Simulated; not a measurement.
# AgCl: response to strain

AgCl is deformed so: equal xx and yy strain of -2 %. What stress and forces result, by LAPW, PAW and all-electron datasets made for the crystal?

Method: DFT PBE, scalar-relativistic.

### Step 1. Starting point

The structure is cubic, space group Pm-3m (No. 221). Conventional cell: a = 3.434 Å, b = 3.434 Å, c = 3.434 Å, α = 90.00°, β = 90.00°, γ = 90.00°. Ag (site symmetry m-3m) has 8 Cl at 2.97 Å as nearest neighbours. Cl (site symmetry m-3m) has 8 Ag at 2.97 Å as nearest neighbours.

Structure file:

```xyz
2
Lattice="3.4340 0.0000 0.0000 0.0000 3.4340 0.0000 0.0000 0.0000 3.4340" Properties=species:S:1:pos:R:3 pbc="T T T"
Ag    0.0000    0.0000    0.0000
Cl    1.7170    1.7170    1.7170
```

Atoms are numbered in the order of the input: Ag1, Cl2.

### Step 2. After the deformation

Space group Pm-3m before, P4/mmm after.

### Step 3. LAPW, all electrons

input.yaml reads:

```yaml
crystal:
  lattice:
    - [3.36529354, 0.0, 0.0]
    - [0.0, 3.36529354, 0.0]
    - [0.0, 0.0, 3.433973]
  atoms:
    - { symbol: Ag, position: [0.0, 0.0, 0.0] }
    - { symbol: Cl, position: [0.5, 0.5, 0.5] }
kpoints:
  mp_grid: { grid: [9, 9, 9] }
  band_path:
    path:
      - [0.0, 0.0, 0.0]
      - [0.0, 0.5, 0.0]
      - [0.5, 0.5, 0.0]
      - [0.0, 0.0, 0.0]
      - [0.0, 0.0, 0.5]
      - [0.0, 0.5, 0.5]
      - [0.5, 0.5, 0.5]
      - [0.0, 0.0, 0.5]
      - [0.0, 0.5, 0.0]
    npoints: 5
scf:
  occupations: { method: fermi_dirac, width: 0.01 }
hamiltonian:
  xc: pbe
  pseudopotentials: { kind: all_electron, lapw: { basis_error: 0.001 } }
output:
  forces: true
  stress: true
  eigenvalues: true
```

Command:

```console
$ dft run input.yaml --threads 1 --pin off --max-ram 3072MiB --backend cpu --events-out ev --progress --plain --runs-dir out
```

What it wrote, shortened:

```text
LAPW: plane waves up to 7.018 Å⁻¹, error target 1.0e-3 eV per atom; small_component_spin mean_spin; Cl in spheres of 1.329 Å, 15 of its electrons in bands, Dirac shells []; Ag in spheres of 1.606 Å, 19 of its electrons in bands, Dirac shells []
[...]
Pseudopotentials: kind: all_electron
Pseudopotential: Ag, LAPW, valence charge 19, Koelling and Harmon's equation, gaussian nucleus
Pseudopotential: Cl, LAPW, valence charge 15, Koelling and Harmon's equation, gaussian nucleus
Functional definition: PBE
[...]
Crystal: 2 atoms, lattice volume = 38.890 Å³
Basis set: ecut = 187.64833055299144 eV, 251 PW (Γ), exchange–correlation at level 2
Bands: 21, of which v1, the nominal top of the filled ones, is band 17 counted from 1 (16 counted from 0)
Symmetry: 16 space group operations
Space group: P4/mmm (ITA 123), of the structure as read, at distance tolerance 3.4e-5 Å
k-points: 75 of 729
[...]
SCF iter   1: F=—  HF=-157215.187956 eV  |F-HF|=—  |Δ(HF+E_count)|=         —  Δρ=2.41e-2  dr2=4.88e-1  ethr=1.44e-3  ⟨swp⟩=2.0  Hψ=10207  notcnv=0
[...]
the basis was enlarged: its passes take 412.2 KiB over the memory plan, 1 of 1 planned eigensolver slots
[...]
SCF iter   9: F=-157214.893571 eV  HF=-157214.893571 eV  |F-HF|=2.66e-8  |Δ(HF+E_count)|=   2.47e-8  Δρ=4.56e-6  dr2=1.25e-8  ethr=3.12e-10  ⟨swp⟩=2.0  Hψ=4575  notcnv=0
[...]
NSCF: frozen V_eff on 41 k-points
SCF converged after 9 iterations
Free energy (F): -157214.893571 eV
[...]
E sigma→0 (E₀):  -157214.893571 eV
Fermi energy:    10.393343 eV
[...]
--- Forces (eV/Å), atoms counted from 1 ---
  atom   1  Ag    -0.00000000     0.00000000     0.00000000
  atom   2  Cl    -0.00000000    -0.00000000     0.00000000
[...]
--- Stress (GPa, compression-positive) ---
        2.319776       0.000000       0.000000
        0.000000       2.319776       0.000000
        0.000000       0.000000       1.305976
  P = ⅓ Tr σ = 1.9818 GPa (19.818 kbar)
--- Band table (eV; the first three rows and the last of 75) ---
  k-point 0: bands = ["-235.1599", "-174.0802", "-174.0730", "-174.0730", "-79.5762", "-43.1025", "-43.1025", "-43.0966", "-4.7259", "7.1928", "7.2263", "8.2242", "8.2242", "8.2485", "8.3359", "8.5355", "8.5355", "10.6858", "19.3175", "19.4333", "23.8530"]
[...]
```

It took 7.1 s on 1 thread of Intel Xeon 6975P-C (Granite Rapids), shared host; peak memory 0.37 GiB.

Result: pressure 1.98 GPa; gap 0.57 eV, indirect from Z to Γ.

### Step 4. Frozen-core PAW

input.yaml reads:

```yaml
crystal:
  lattice:
    - [3.36529354, 0.0, 0.0]
    - [0.0, 3.36529354, 0.0]
    - [0.0, 0.0, 3.433973]
  atoms:
    - { symbol: Ag, position: [0.0, 0.0, 0.0] }
    - { symbol: Cl, position: [0.5, 0.5, 0.5] }
kpoints:
  mp_grid: { grid: [9, 9, 9] }
scf:
  occupations: { method: fermi_dirac, width: 0.01 }
hamiltonian:
  xc: pbe
  pseudopotentials: { kind: paw }
output:
  forces: true
  stress: true
  eigenvalues: true
  efg: { contact_densities: true }
```

Command:

```console
$ dft run input.yaml --threads 1 --pin off --max-ram 3072MiB --backend cpu --events-out ev --progress --plain --runs-dir out
```

What it wrote, shortened:

```text
Ag: output.efg is read without spin–orbit coupling, which moves field gradients at and beside such atoms by some per cent and up to a factor of two; PAW files take it under magnetization.noncollinear and magnetization.spin_orbit
[...]
Pseudopotentials: kind: paw
Pseudopotential: Ag, paw, valence charge 19, recommended cutoff 420 eV (normal)
Pseudopotential: Cl, paw, valence charge 7, recommended cutoff 420 eV (normal)
Functional definition: PBE
[...]
Crystal: 2 atoms, lattice volume = 38.890 Å³
Basis set: ecut = 420 eV, 747 PW (Γ), exchange–correlation on 48×48×48 points (8 copies of the dense FFT grid, shifted against one another)
Bands: 17, of which v1, the nominal top of the filled ones, is band 13 counted from 1 (12 counted from 0)
Symmetry: 16 space group operations
Space group: P4/mmm (ITA 123), of the structure as read, at distance tolerance 3.4e-5 Å
k-points: 75 of 729
[...]
  atom   1  Ag    -0.00000000     0.00000000     0.00000000
  atom   2  Cl     0.00000000    -0.00000000     0.00000000
[...]
--- Stress (GPa, compression-positive) ---
        2.317405       0.000000       0.000000
        0.000000       2.317405       0.000000
        0.000000       0.000000       1.304727
  P = ⅓ Tr σ = 1.9798 GPa (19.798 kbar)
--- PAW observables at the nuclei: V_zz in 10²¹ V/m², potentials from the cell's mean, atoms counted from 1 ---
  atom   1  Ag V_zz =    -0.262885   η = 0.0000   by run symmetry: allowed
            electrostatic potential = -7476.690839 V   contact ρ = 948338.302117 e/Å³
  atom   2  Cl V_zz =    +0.980128   η = 0.0000   by run symmetry: allowed
            electrostatic potential = -1779.510933 V   contact ρ = 24098.567191 e/Å³
--- Band table (eV; the first three rows and the last of 75) ---
  k-point 0: bands = ["-80.5682", "-44.0966", "-44.0966", "-44.0903", "-5.7243", "6.1954", "6.2292", "7.2273", "7.2273", "7.2514", "7.3380", "7.5376", "7.5376", "9.6868", "18.3189", "18.4346", "22.8545"]
[...]
```

It took 2.1 s on 1 thread of Intel Xeon 6975P-C (Granite Rapids), shared host; peak memory 0.43 GiB.

This run gives: pressure 1.98 GPa; gap on the k mesh 0.60 eV (an odd mesh misses the zone boundary); Vzz Ag1 -0.26 (η = 0.00), Cl2 0.98 (η = 0.00) (10²¹ V/m²).

### Step 5. Datasets made for this crystal

input.yaml, as its differences from that of step 4:

```diff
@@ -14,3 +14,3 @@
   xc: pbe
-  pseudopotentials: { kind: paw }
+  pseudopotentials: { kind: all_electron, datasets: crystal }
 output:
```

Command:

```console
$ dft run input.yaml --threads 1 --pin off --max-ram 3072MiB --backend cpu --events-out ev --progress --plain --runs-dir out
```

What it wrote, shortened:

```text
[...]
Ag: output.efg is read without spin–orbit coupling, which moves field gradients at and beside such atoms by some per cent and up to a factor of two; PAW files take it under magnetization.noncollinear and magnetization.spin_orbit
[...]
Pseudopotentials: kind: all_electron
Pseudopotential: Ag, paw, valence charge 19, recommended cutoff 260 eV (normal), Koelling and Harmon's equation, gaussian nucleus
Pseudopotential: Cl, paw, valence charge 7, recommended cutoff 260 eV (normal), Koelling and Harmon's equation, gaussian nucleus
Functional definition: PBE
[...]
Crystal: 2 atoms, lattice volume = 38.890 Å³
Basis set: ecut = 260 eV, 373 PW (Γ), exchange–correlation on 36×36×40 points (8 copies of the dense FFT grid, shifted against one another)
Bands: 13, of which v1, the nominal top of the filled ones, is band 9 counted from 1 (8 counted from 0)
Symmetry: 16 space group operations
[...]
--- Forces (eV/Å), atoms counted from 1 ---
  atom   1  Ag    -0.00000000    -0.00000000     0.00000000
  atom   2  Cl     0.00000000     0.00000000     0.00000000
[...]
--- Stress (GPa, compression-positive) ---
        2.320877       0.000000       0.000000
        0.000000       2.320877       0.000000
        0.000000       0.000000       1.307512
  P = ⅓ Tr σ = 1.9831 GPa (19.831 kbar)
  It holds what live shells' own plane waves past their cutoff add
--- PAW observables at the nuclei: V_zz in 10²¹ V/m², potentials from the cell's mean, atoms counted from 1 ---
  atom   1  Ag V_zz =    -0.260404   η = 0.0000   by run symmetry: allowed
            electrostatic potential = -7476.624766 V   contact ρ = 948340.922938 e/Å³
  atom   2  Cl V_zz =    +0.972116   η = 0.0000   by run symmetry: allowed
            electrostatic potential = -1779.453649 V   contact ρ = 24123.407154 e/Å³
--- Band table (eV; the first three rows and the last of 75) ---
  k-point 0: bands = ["-4.7260", "7.1932", "7.2265", "8.2242", "8.2242", "8.2486", "8.3358", "8.5354", "8.5354", "10.6858", "19.3175"]
[...]
```

Run time: 4.8 s. Hardware: 1 thread of Intel Xeon 6975P-C (Granite Rapids), shared host; peak memory 0.49 GiB.

Result: pressure 1.98 GPa; gap on the k mesh 0.60 eV (an odd mesh misses the zone boundary); Vzz Ag1 -0.26 (η = 0.00), Cl2 0.97 (η = 0.00) (10²¹ V/m²).

### Step 6. Stress and forces compared

Stress (GPa, compression positive):

| method | xx | yy | zz | yz | xz | xy |
| --- | --- | --- | --- | --- | --- | --- |
| LAPW | 2.32 | 2.32 | 1.31 | 0.00 | 0.00 | 0.00 |
| PAW | 2.32 | 2.32 | 1.30 | 0.00 | 0.00 | 0.00 |
| crystal datasets | 2.32 | 2.32 | 1.31 | 0.00 | 0.00 | 0.00 |

```
          method  pressure (GPa)  gap on the k mesh (eV)  Vzz Ag1 (10²¹ V/m²)  Vzz Cl2 (10²¹ V/m²)  SCF cycles, all passes
            LAPW            1.98                    0.60                    –                    –                       9
             PAW            1.98                    0.60                -0.26                 0.98                       6
crystal datasets            1.98                    0.60                -0.26                 0.97                       8
```

### Step 7. Outcome

| quantity | value |
| --- | --- |
| pressure | LAPW 1.98, PAW 1.98, crystal datasets 1.98 GPa |
| largest shear or deviatoric stress (LAPW) | 0.68 GPa |

**Reading.** The largest part of the stress beyond the pressure is 0.68 GPa in size, in the zz component; the atoms are carried along and not relaxed. No run of the undeformed cell stands beside it, so the pressure holds what the given cell had before the change. PAW: stress within 0.01 GPa of LAPW. Crystal datasets: stress within 0.01 GPa of LAPW.
